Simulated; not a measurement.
# TaN: response to strain

TaN is deformed so: equal xx and yy strain of +1 %. What stress and forces result, by LAPW, PAW and all-electron datasets made for the crystal?

Computed with an electronic-structure code (DFT PBE, scalar-relativistic, unless a step's input says otherwise).

## Step 1: The starting structure

The structure is cubic, space group Fm-3m (No. 225). Conventional cell: a = 4.358 Å, b = 4.358 Å, c = 4.358 Å, α = 90.00°, β = 90.00°, γ = 90.00°. Ta (site symmetry m-3m) is surrounded by 6 N at 2.18 Å. N (site symmetry m-3m) has 6 Ta at 2.18 Å as nearest neighbours.

Structure file:

```cif
data_structure
_symmetry_space_group_name_H-M 'Fm-3m'
_symmetry_Int_Tables_number 225
_cell_length_a 4.3580
_cell_length_b 4.3580
_cell_length_c 4.3580
_cell_angle_alpha 90.000
_cell_angle_beta 90.000
_cell_angle_gamma 90.000
_cell_volume 82.77
loop_
_atom_site_label
_atom_site_type_symbol
_atom_site_symmetry_multiplicity
_atom_site_Wyckoff_symbol
_atom_site_fract_x
_atom_site_fract_y
_atom_site_fract_z
_atom_site_occupancy
Ta1 Ta 4 b 0.50000 0.00000 0.00000 1
N1 N 4 a 0.00000 0.00000 0.00000 1
```

The file gives the conventional cell by its symmetry; the runs use the cell typed in the input.

Atoms are numbered in the order of the input: Ta1, N2.

## Step 2: After the deformation

Space group Fm-3m before, I4/mmm after.

## Step 3: Full-potential LAPW

Contents of input.yaml:

```yaml
crystal:
  lattice:
    - [0.0, 2.20079, 2.179]
    - [2.20079, 0.0, 2.179]
    - [2.20079, 2.20079, 0.0]
  atoms:
    - { symbol: Ta, position: [0.5, 0.5, 0.5] }
    - { symbol: "N", position: [0.0, 0.0, 0.0] }
kpoints:
  mp_grid: { grid: [9, 9, 9] }
  band_path:
    path:
      - [0.0, 0.0, 0.0]
      - [0.0, 0.5, 0.5]
      - [0.25, 0.75, 0.5]
      - [0.0, 0.5, 0.0]
      - [0.0, 0.0, 0.0]
      - [0.5, 0.5, 0.0]
      - [0.3775125, 0.6224875, 0.0]
      - [-0.3775125, 0.3775125, 0.0]
      - [0.0, 0.0, 0.0]
    npoints: 5
scf:
  occupations: { method: fermi_dirac, width: 0.02 }
hamiltonian:
  xc: pbe
  pseudopotentials: { kind: all_electron, lapw: { basis_error: 0.0005 } }
output:
  forces: true
  stress: true
  eigenvalues: true
```

Started as:

```sh
dft run input.yaml --threads 1 --pin off --max-ram 3072MiB --backend cpu --events-out ev --progress --plain --runs-dir out
```

Log:

```text
LAPW: plane waves up to 10.205 Å⁻¹, error target 5.0e-4 eV per atom; small_component_spin mean_spin; N in spheres of 0.923 Å, 7 of its electrons in bands, Dirac shells []; Ta in spheres of 1.256 Å, 43 of its electrons in bands, Dirac shells []
Engine: dft
Pseudopotentials: kind: all_electron
Pseudopotential: Ta, LAPW, valence charge 43, Koelling and Harmon's equation, gaussian nucleus
Pseudopotential: N, LAPW, valence charge 7, Koelling and Harmon's equation, gaussian nucleus
Functional definition: PBE
  parameter kappa = 0.804
  parameter beta = 0.06672455060314922
  exchange = pbe_x(kappa = kappa, mu = beta*pi^2/3)
  correlation = pbe_c(beta = beta)
Crystal: 2 atoms, lattice volume = 21.108 Å³
Basis set: ecut = 396.76834173726377 eV, 363 PW (Γ), exchange–correlation at level 2
Bands: 30, of which v1, the nominal top of the filled ones, is band 25 counted from 1 (24 counted from 0)
Symmetry: 16 space group operations
Space group: I4/mmm (ITA 139), of the structure as read, at distance tolerance 2.8e-5 Å
k-points: 75 of 729
Non-local potential: Ta, projectors of the file, none
Non-local potential: N, projectors of the file, none
Initial density: superposition of atomic densities (chi_scale 0.1, normalization cell, long waves kept (reshape's long-wave potential 0.00 eV rms))
Initial wavefunctions: plane waves of lowest kinetic energy (no species holds an atomic orbital)
Functional: x = pbe(κ = 0.804, μ = 0.2195149727645171), c = pbe(β = 0.06672455060314922)
iter 1 solved again at ethr=8.46e-3 eV; its pass at ethr=1.00e-1 eV (dr2=4.23e0 eV) is discarded
SCF iter   1: F=—  HF=-426062.664239 eV  |F-HF|=—  |Δ(HF+E_count)|=         —  Δρ=1.29e-1  dr2=4.23e0  ethr=8.46e-3  ⟨swp⟩=2.0  Hψ=14319  notcnv=0
preconditioner: auto → none  [insulator: Δε(μ)=0.104 eV  Ē_g=23.135 eV  σ=0.020 eV  W_gap=0.61  n_scr=14 (ndim 8)  ℏωp=44.3 eV  f_vac=0.000  D(μ)=0.59/eV (n_scr^D=0)  ε∞_Penn≈4.7]
SCF iter   2: F=—  HF=-426061.795823 eV  |F-HF|=—  |Δ(HF+E_count)|=   8.68e-1  Δρ=7.94e-2  dr2=1.44e0  ethr=8.46e-3  ⟨swp⟩=3.0  Hψ=6739  notcnv=0
iter 3 solved again at ethr=9.69e-5 eV; its pass at ethr=2.88e-3 eV (dr2=4.84e-2 eV) is discarded
SCF iter   3: F=—  HF=-426060.892017 eV  |F-HF|=—  |Δ(HF+E_count)|=   9.04e-1  Δρ=1.41e-2  dr2=4.85e-2  ethr=9.69e-5  ⟨swp⟩=2.0  Hψ=11929  notcnv=0
SCF iter   4: F=—  HF=-426060.889665 eV  |F-HF|=—  |Δ(HF+E_count)|=         —  Δρ=2.13e-3  dr2=9.50e-4  ethr=9.69e-5  ⟨swp⟩=2.0  Hψ=7125  notcnv=0
the basis was enlarged: its passes take 739.0 KiB over the memory plan, 1 of 1 planned eigensolver slots
SCF iter   5: F=—  HF=-426060.883256 eV  |F-HF|=—  |Δ(HF+E_count)|=   6.41e-3  Δρ=3.04e-3  dr2=2.43e-3  ethr=1.90e-6  ⟨swp⟩=2.0  Hψ=6764  notcnv=0
SCF iter   6: F=—  HF=-426060.882059 eV  |F-HF|=—  |Δ(HF+E_count)|=   1.20e-3  Δρ=3.31e-4  dr2=2.63e-5  ethr=1.90e-6  ⟨swp⟩=2.1  Hψ=6827  notcnv=0
SCF iter   7: F=—  HF=-426060.882052 eV  |F-HF|=—  |Δ(HF+E_count)|=   7.47e-6  Δρ=2.52e-5  dr2=3.03e-8  ethr=5.27e-8  ⟨swp⟩=2.0  Hψ=6764  notcnv=0
SCF iter   8: F=-426060.882052 eV  HF=-426060.882052 eV  |F-HF|=6.40e-10  |Δ(HF+E_count)|=   2.53e-7  Δρ=2.44e-6  dr2=4.42e-10  ethr=6.07e-11  ⟨swp⟩=3.0  Hψ=7151  notcnv=0
SCF 1 converged in 8 iterations: F = -426060.882052 eV  dr2 = 4.42e-10
NSCF: frozen V_eff on 41 k-points
SCF converged after 8 iterations
Free energy (F): -426060.882052 eV
Harris-Foulkes:  -426060.882052 eV  (|F-HF|=6.40e-10)
Internal energy: -426060.880700 eV  (E = F + TS)
E sigma→0 (E₀):  -426060.881376 eV
Entropy (-TS):   -0.001352 eV (-0.676 meV/atom)
Fermi energy:    27.099053 eV
--- Per-component energies (eV) ---
  E_band       = -4692.948606
  E_kinetic    = 475424.419262
  E_xc         = -8813.111690
  E_electrostatic = -892672.188272  (all electrons and nuclei)
  E_smearing   = -0.001352  (= −TS)
  E_closure    = 0.000000  (closes the sum)
  E_atoms      = -426041.112071  (free atoms, spherical and without spin; not in F)
  Σ components = -426060.882052   (vs F -426060.882052, Δ=0.00e0)
  Basis errors (estimates in eV, not in F): energy 1.7e-4 per atom: plane waves 1.5e-4 (8.5e-5 summed), levels above the bands 4.7e-203, relativity 2.9e-8, radial functions 2.2e-5, core shells 7.4e-7; eigenvalues (radial functions only) 1.4e-6; not estimated: angular momenta, meshes, grids; target (lapw.basis_error) 5.0e-4; muffin-tin radii N 0.923 Å, Ta 1.256 Å
--- Forces (eV/Å), atoms counted from 1 ---
  atom   1  Ta    -0.00000000    -0.00000000     0.00000000
  atom   2  N      0.00000000     0.00000000    -0.00000000
  max |Σ_I F_I| component: 1.18e-30 eV/Å
--- Stress (GPa, compression-positive) ---
        4.680044       0.000000       0.000000
        0.000000       4.680044      -0.000000
        0.000000      -0.000000      12.123781
  P = ⅓ Tr σ = 7.1613 GPa (71.613 kbar)
--- Band table (eV; the first three rows and the last of 75) ---
  k-point 0: bands = ["-369.5600", "-369.5600", "-369.5535", "-351.3266", "-191.1322", "-191.1254", "-191.1053", "-191.0998", "-191.0998", "-42.2738", "-8.5253", "-8.5253", "-8.5133", "5.9500", "5.9500", "5.9559", "5.9919", "6.0263", "6.0263", "6.0272", "8.2863", "23.3404", "23.3404", "23.3883", "25.0372", "25.0372", "25.1521", "27.1992", "27.3180", "28.7904"]
  k-point 1: bands = ["-369.5600", "-369.5600", "-369.5535", "-351.3266", "-191.1322", "-191.1254", "-191.1053", "-191.0998", "-191.0998", "-42.2670", "-8.6320", "-8.5361", "-8.5263", "5.9452", "5.9545", "5.9588", "5.9953", "6.0218", "6.0219", "6.0269", "8.5884", "22.0551", "22.4545", "22.4920", "25.4825", "25.5145", "25.5899", "28.2991", "28.4290", "29.6354"]
  k-point 2: bands = ["-369.5600", "-369.5600", "-369.5535", "-351.3266", "-191.1322", "-191.1254", "-191.1053", "-191.0998", "-191.0998", "-42.2498", "-8.9018", "-8.5632", "-8.5497", "5.9321", "5.9659", "5.9693", "6.0043", "6.0100", "6.0110", "6.0274", "9.3923", "20.0036", "21.1411", "21.1676", "26.2100", "26.4839", "26.5050", "30.4657", "30.6045", "31.2901"]
  k-point 74: bands = ["-369.5600", "-369.5600", "-369.5535", "-351.3266", "-191.1322", "-191.1254", "-191.1053", "-191.0998", "-191.0998", "-42.1947", "-9.2369", "-8.8730", "-8.8112", "5.9718", "5.9790", "5.9842", "5.9881", "5.9958", "5.9997", "6.0325", "9.6723", "20.5615", "20.9500", "22.0765", "23.1904", "30.0763", "30.5147", "30.5821", "32.0469", "34.3528"]
```

It took 20 s on 1 thread of Arm Neoverse V2, shared host; peak memory 0.42 GiB.

Result: pressure 7.16 GPa; no gap.

## Step 4: PAW on the default files

Contents of input.yaml:

```yaml
crystal:
  lattice:
    - [0.0, 2.20079, 2.179]
    - [2.20079, 0.0, 2.179]
    - [2.20079, 2.20079, 0.0]
  atoms:
    - { symbol: Ta, position: [0.5, 0.5, 0.5] }
    - { symbol: "N", position: [0.0, 0.0, 0.0] }
kpoints:
  mp_grid: { grid: [9, 9, 9] }
scf:
  occupations: { method: fermi_dirac, width: 0.02 }
hamiltonian:
  xc: pbe
  pseudopotentials: { kind: paw }
output:
  forces: true
  stress: true
  eigenvalues: true
  efg: { contact_densities: true }
  write_density: true
  write_potential: true
  elf: true
  volumetric_format: npy
```

Started as:

```sh
dft run input.yaml --threads 1 --pin off --max-ram 3072MiB --backend cpu --events-out ev --progress --plain --runs-dir out
```

Log:

```text
Ta: output.efg is read without spin–orbit coupling, which moves field gradients at and beside such atoms by some per cent and up to a factor of two; PAW files take it under magnetization.noncollinear and magnetization.spin_orbit
[... 1 set-up line as earlier in the session ...]
Pseudopotentials: kind: paw
Pseudopotential: Ta, paw, valence charge 13, recommended cutoff 420 eV (normal)
Pseudopotential: N, paw, valence charge 5, recommended cutoff 420 eV (normal)
[... 5 set-up lines as earlier in the session ...]
Crystal: 2 atoms, lattice volume = 21.108 Å³
Basis set: ecut = 420 eV, 411 PW (Γ), exchange–correlation on 48×48×48 points (8 copies of the dense FFT grid, shifted against one another)
Bands: 13, of which v1, the nominal top of the filled ones, is band 9 counted from 1 (8 counted from 0)
[... 2 set-up lines as earlier in the session ...]
k-points: 75 of 729
Non-local potential: Ta, projectors of the file, l = 0: 3, l = 1: 2, l = 2: 2, l = 3: 1
Non-local potential: N, projectors of the file, l = 0: 2, l = 1: 2, l = 2: 1
PAW form: soft (Blöchl's): semilocal exchange-correlation on the pseudo side does not see the compensation charge
PAW one-centre angular grid: Ta, 590 points (default); XC on 64 Gauss nodes
PAW one-centre angular grid: N, 110 points (default); XC on 64 Gauss nodes
Initial density: superposition of atomic densities (neutral atoms: chi_scale 0, normalization atom), corrected by the library's trained network
Initial wavefunctions: pseudopotential atomic-orbital guess
[... 1 set-up line as earlier in the session ...]
SCF iter   1: F=—  HF=-10317.906831 eV  |F-HF|=—  |Δ(HF+E_count)|=         —  Δρ=2.05e-3  dr2=5.98e-4  ethr=1.77e-3  ⟨swp⟩=6.1  Hψ=5018  notcnv=0
preconditioner: auto → none  [metal: Δε(μ)=0.023 eV  Ē_g=11.140 eV  σ=0.020 eV  W_gap=0.26  n_scr=8 (ndim 8)  ℏωp=25.6 eV  f_vac=0.000  D(μ)=0.99/eV (n_scr^D=14)  sad-step TF]
SCF iter   2: F=—  HF=-10317.907289 eV  |F-HF|=—  |Δ(HF+E_count)|=   4.58e-4  Δρ=1.24e-3  dr2=2.44e-4  ethr=3.32e-6  ⟨swp⟩=2.3  Hψ=2293  notcnv=0
SCF iter   3: F=—  HF=-10317.907356 eV  |F-HF|=—  |Δ(HF+E_count)|=   6.69e-5  Δρ=3.93e-4  dr2=1.54e-5  ethr=1.35e-6  ⟨swp⟩=2.5  Hψ=1531  notcnv=0
SCF iter   4: F=—  HF=-10317.907346 eV  |F-HF|=—  |Δ(HF+E_count)|=   9.84e-6  Δρ=1.68e-4  dr2=2.08e-6  ethr=8.56e-8  ⟨swp⟩=2.5  Hψ=1575  notcnv=0
iter 5 did not close the SCF: its close was put off for the readings that it lacked (scf_convergence_deferred on its scf_iter line)
SCF iter   5: F=-10317.907345 eV  HF=-10317.907345 eV  |F-HF|=1.60e-8  |Δ(HF+E_count)|=   4.45e-7  Δρ=1.81e-5  dr2=3.27e-8  ethr=1.15e-8  ⟨swp⟩=2.0  Hψ=1575  notcnv=0
SCF iter   6: F=-10317.907345 eV  HF=-10317.907345 eV  |F-HF|=2.24e-9  |Δ(HF+E_count)|=   4.36e-9  Δρ=7.14e-6  dr2=3.59e-9  ethr=1.82e-10  ⟨swp⟩=5.7  Hψ=5296  notcnv=0
SCF 1 converged in 6 iterations: F = -10317.907345 eV  dr2 = 3.59e-9
SCF converged after 6 iterations
Free energy (F): -10317.907345 eV
Harris-Foulkes:  -10317.907345 eV  (|F-HF|=2.24e-9)
Internal energy: -10317.906015 eV  (E = F + TS)
E sigma→0 (E₀):  -10317.906680 eV
Entropy (-TS):   -0.001331 eV (-0.665 meV/atom)
Fermi energy:    21.783927 eV
--- Per-component energies (eV) ---
  E_band       = -41.387946
  E_kinetic    = 501.959548
  E_local      = -578.218376  (includes V_loc(G=0)·N_el)
  E_nonlocal   = 60.120847
  E_hartree    = 195.334853
  E_xc         = -280.419710
  E_vxc        = -283.039382  (∫ρ·V_xc dr)
  E_paw        = -8524.467065  (= ΣΔE_a)
  E_vpaw       = -132.879533  (= ΣTr[D̂ρ^β])
  E_aug_tail   = 0.000208  (compensation charges beyond the density's cutoff)
  E_ewald      = -1692.216320
  E_smearing   = -0.001331  (= −TS)
  E_closure    = 0.000000  (closes the sum)
  Σ components = -10317.907345   (vs F -10317.907345, Δ=0.00e0)
--- Forces (eV/Å), atoms counted from 1 ---
  atom   1  Ta     0.00000000     0.00000000     0.00000000
  atom   2  N     -0.00000000    -0.00000000    -0.00000000
  max |Σ_I F_I| component: 2.37e-29 eV/Å
--- Stress (GPa, compression-positive) ---
        4.556983       0.000000       0.000000
        0.000000       4.556983       0.000000
        0.000000       0.000000      12.068401
  P = ⅓ Tr σ = 7.0608 GPa (70.608 kbar)
--- PAW observables at the nuclei: V_zz in 10²¹ V/m², potentials from the cell's mean, atoms counted from 1 ---
  atom   1  Ta V_zz =    -5.183923   η = 0.0000   by run symmetry: allowed
            electrostatic potential = -14501.782773 V   contact ρ = 8154403.639867 e/Å³
  atom   2  N  V_zz =    -0.351076   η = 0.0000   by run symmetry: allowed
            electrostatic potential = -530.411118 V   contact ρ = 1413.737240 e/Å³
--- Band table (eV; the first three rows and the last of 75) ---
  k-point 0: bands = ["-47.5787", "-13.8297", "-13.8297", "-13.8172", "2.9715", "18.0128", "18.0128", "18.0602", "19.7235", "19.7235", "19.8382", "21.8886", "22.0079"]
  k-point 1: bands = ["-47.5719", "-13.9363", "-13.8404", "-13.8303", "3.2671", "16.7269", "17.1285", "17.1658", "20.1683", "20.1998", "20.2745", "22.9880", "23.1182"]
  k-point 2: bands = ["-47.5546", "-14.2063", "-13.8674", "-13.8535", "4.0556", "14.6742", "15.8168", "15.8432", "20.8931", "21.1692", "21.1901", "25.1553", "25.2940"]
  k-point 74: bands = ["-47.4993", "-14.5411", "-14.1770", "-14.1149", "4.3454", "15.2374", "15.6282", "16.7498", "17.8692", "24.7656", "25.2011", "25.2685", "26.7277"]
```

It took 2.8 s on 1 thread of Arm Neoverse V2, shared host; peak memory 0.35 GiB.

This run gives: pressure 7.06 GPa; no gap; Vzz Ta1 -5.18 (η = 0.00), N2 -0.35 (η = 0.00) (10²¹ V/m²).

The fields are shown in the conventional cell of this run's space group, carried over from its grid by interpolation.

Density in a lattice plane of the grid's cell (edges 3.11 and 4.36 Å, at 0.000 of the third edge), which holds Ta and N.

Ten even steps from ' ' (0.17 e/Å³) to '@' (4.41 e/Å³):
```
%%##**==::..              ..::==**##
**++==::..                  ..::==++
--::::..                      ..::::
......                          ....
....                              ..
::::....                      ....::
**++==--..                  ..--==++
@@@@%%**--..              ..--**%%@@
%%@@@@%%++::              ::++%%@@@@
**%%@@%%++::              ::++%%@@%%
%%@@@@%%++::              ::++%%@@@@
@@@@%%**--..              ..--**%%@@
**++==--..                  ..--==++
::::....                      ....::
....                              ..
......                          ....
--::::..                      ..::::
**++==::..                  ..::==++
%%##**==::..              ..::==**##
##%%**==::..              ..::==**%%
```
Columns run along the first of these edges and rows up along the second, over one cell in 18 and 20 even steps from the bottom left corner. Atoms in the plane (fractional): Ta at (0.00, 0.50), N at (0.00, 0.00).

ELF in the same plane.

Ten even steps from '0' (0.00) to '9' (0.78):
```
247998632223689974
899997532223579999
999875432223457899
766544332223344566
222222222222222222
443322222222222334
787643222222234678
789974222222247998
247985222222258974
015886312221368851
247985222222258974
789974222222247998
787643222222234678
443322222222222334
222222222222222222
766544332223344566
999875432223457899
899997532223579999
247998632223689974
016998642224689961
```
Columns run along the first of these edges and rows up along the second, over one cell in 18 and 20 even steps from the bottom left corner. Atoms in the plane (fractional): Ta at (0.00, 0.50), N at (0.00, 0.00).

Both are smooth fields of the valence electrons: close to the nuclei they are not physical.

Maxima of ELF outside the ion cores: 0.80 in the shell around N, 0.6 Å from N.

(Part 1 of 2 ends here.)
